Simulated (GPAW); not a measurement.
Crystal: CoW3.

```
W Co
1.0
     3.90735    0.00000    0.00000
     0.00000    3.90735    0.00000
     0.00000    0.00000    3.90735
W Co
3 1
Direct
  0.50000 0.50000 0.00000
  0.50000 0.00000 0.50000
  0.00000 0.50000 0.50000
  0.00000 0.00000 0.00000
```

The cell comes from a database or a generator and needn't be the stable form of this composition.

- Program: GPAW 26.7.0
- Task: relaxation of cell and atoms
- Functional: PBEsol
- Dispersion: D4
- Potentials or basis: PAW data sets generated in the run's folder for this functional
- Cutoff: 600 eV
- Basis: pw
- k mesh: 5 × 5 × 5
- Occupations: fermi-dirac, width 0.05 eV
- Spin: collinear spin, ferromagnetic start
- Starting moments: [0.0, 0.0, 0.0, 2.0] μB

At the start: pressure -13.7 GPa; volume 14.91 Å³/atom.

Question: Where does the relaxation end?

Answer: Over 4 steps the energy falls by 31.0 meV/atom and the volume is 14.18 Å³/atom (-4.9 %); space group Pm-3m (No. 221, to 0.05 Å); moment 0.88 μB per cell.

Step by step:
```
step  energy change (eV)  largest force (eV/Å)  pressure (GPa)  volume (Å³)
   1              0.0000                0.0000          -13.68        59.66
   2             -0.0584                0.0000          -10.32        58.85
   3             -0.1231                0.0000            0.84        56.56
   4             -0.1239                0.0000           -0.04        56.72
```

Final structure:
```xyz
4
Lattice="3.8422 0.0000 0.0000 0.0000 3.8422 0.0000 0.0000 0.0000 3.8422" Properties=species:S:1:pos:R:3 pbc="T T T"
W     1.9211    1.9211    0.0000
W     1.9211    0.0000    1.9211
W     0.0000    1.9211    1.9211
Co    0.0000    0.0000    0.0000
```

Caveat: each step starts from the last one's moments, so a moment once lost doesn't come back; the real-space grid changes only in steps as the cell moves; pairwise dispersion overbinds metals, which lowers pressure and volume.

Cost: the PBEsol+D4 cell relaxation behind this (4 atoms in its input) took 4.1 min of wall time on one thread of Arm Neoverse V1. The host was shared with other jobs, which can slow a run.
